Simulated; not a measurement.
**Si in [Ne] 3s2 3p2: an all-electron calculation**

Aim: the levels, the sizes of the orbitals and the parts of the energy of neutral silicon.

Method: Dirac Kohn-Sham, PBE, spin-unpolarised, spherical densities, finite nucleus; open shells fill j = l - 1/2 first. Code: a radial shooting solver on a logarithmic mesh, Libxc functionals.

## (1) What is computed

| Item | Value |
| --- | --- |
| element | silicon (Z = 14) |
| charge | 0 |
| electrons | 14 |
| configuration | [Ne] 3s2 3p2 |
| nuclear rms radius | 3.1224 fm |

## (2) The calculation

Input:

```text
Z 14
configuration [Ne] 3s2 3p2 4s0 3d0
relativity Dirac
functional pbe,pbe
spin unpolarised
j_filling energy
nucleus finite rms 3.1224 fm
c 137.035999084
```

What does the calculation give?

**Answer**, as computed:

```
                        quantity                   value
                    total energy      -289.83857 hartree
exchange-correlation share of it                  7.13 %
                            −T/E                  1.0029
          highest occupied level        3p1/2, -4.090 eV
    most extended occupied level  3p1/2, <r> = 2.79 bohr
 radius at density 0.001 e/bohr³               4.44 bohr
    maxima of the radial density                       3
         ionisation energy, NIST         8.152 (exp.) eV
```

3 principal shells are occupied and 3 maxima appear in the radial density. −T/E is 1.003: with relativity the kinetic term as defined here no longer equals −E. The top level binds by 4.090 eV, 50 % of the NIST ionisation energy of 8.152 eV; the potential of a semilocal functional falls off too fast, so its top eigenvalue is too shallow. Spin polarisation and multiplet splitting are left out.

**Sources of the measured values.**

From NIST: ionisation energy of Si 8.15168 eV.

Run time: the run behind this took 0.1 s of wall time on one thread (processor not recorded).
